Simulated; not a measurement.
# The first electron to leave Zr³⁺

Aim: remove one electron from each of the outer sub-shells of Zr³⁺ ([Kr] 4d1) in turn, let the ion relax, and find the cheapest removal. The parent's configuration is the lowest that an earlier search found at this level.

Method: non-relativistic Kohn-Sham, PBE, spin-polarised, spherical densities, point nucleus; open shells are filled with parallel spins first. Code: a radial shooting solver on a logarithmic mesh, Libxc functionals.

5 further runs of the same task are left out: 5 set aside as unsound or not needed.

### Step 1. The atom as given

| Property | Result |
| --- | --- |
| element | zirconium (Z = 40) |
| charge | +3 |
| electrons | 37 |
| configuration | [Kr] 4d1 |

Outer shells as boxes (Hund's rule):

Zr³⁺
```
[Kr] core
4d [↑ ][  ][  ][  ][  ]
```

### Step 2. The parent, Zr³⁺

From an earlier run at this level the parent has E = -3538.905033 hartree and these outer levels (eV):

| level | occupation | energy (eV) |
| --- | --- | --- |
| 3d up | 5 | -205.61 |
| 3d down | 5 | -205.51 |
| 4s up | 1 | -79.478 |
| 4s down | 1 | -78.769 |
| 4p up | 3 | -59.224 |
| 4p down | 3 | -58.434 |
| 4d up | 1 | -29.001 |
| 4d down | 0 | -28.109 |

### Step 3. Remove 4d: [Kr]

Input:

```text
Z 40
configuration [Kr]
relativity non-relativistic
functional pbe,pbe
spin polarised
nucleus point
```

### Step 4. Remove 4p: [Ar] 3d10 4s2 4p5 4d1

Input:

```text
Z 40
configuration [Ar] 3d10 4s2 4p5 4d1
relativity non-relativistic
functional pbe,pbe
spin polarised
nucleus point
```

### Step 5. Remove 4s: [Ar] 3d10 4s1 4p6 4d1

Input:

```text
Z 40
configuration [Ar] 3d10 4s1 4p6 4d1
relativity non-relativistic
functional pbe,pbe
spin polarised
nucleus point
```

### Step 6. Remove 3d: [Ar] 3d9 4s2 4p6 4d1

Input:

```text
Z 40
configuration [Ar] 3d9 4s2 4p6 4d1
relativity non-relativistic
functional pbe,pbe
spin polarised
nucleus point
```

Q: Predict the outcome of this session. Wanted: for each run, case; final configuration; Δ-SCF; −ε of the level emptied.

**Answer**, as computed:

| case | final configuration | Δ-SCF (eV) | −ε of the level emptied (eV) |
| --- | --- | --- | --- |
| remove 4d | [Kr] | 34.887 | 29.001 |
| remove 4p | [Ar] 3d10 4s2 4p5 4d1 | 65.685 | 58.434 |
| remove 4s | [Ar] 3d10 4s1 4p6 4d1 | 86.524 | 78.769 |
| remove 3d | [Ar] 3d9 4s2 4p6 4d1 | 222.79 | 205.51 |

Removal from 4d costs least (34.887 eV), ahead of 4p (65.685 eV). 4d is also the highest occupied level of the parent. NIST lists 34.418 eV (measured), between the same two configurations. Relativity is left out here, which matters for elements this heavy. Open shells are spherical and high-spin; term and fine-structure splittings are not resolved.

**Sources of the measured values.**

From NIST: ionisation energy of Zr³⁺ 34.4184 eV.

Run times: 5 timed runs behind this needed 0.13 to 0.15 s of wall time each (median 0.14 s), on one thread (processor not recorded).
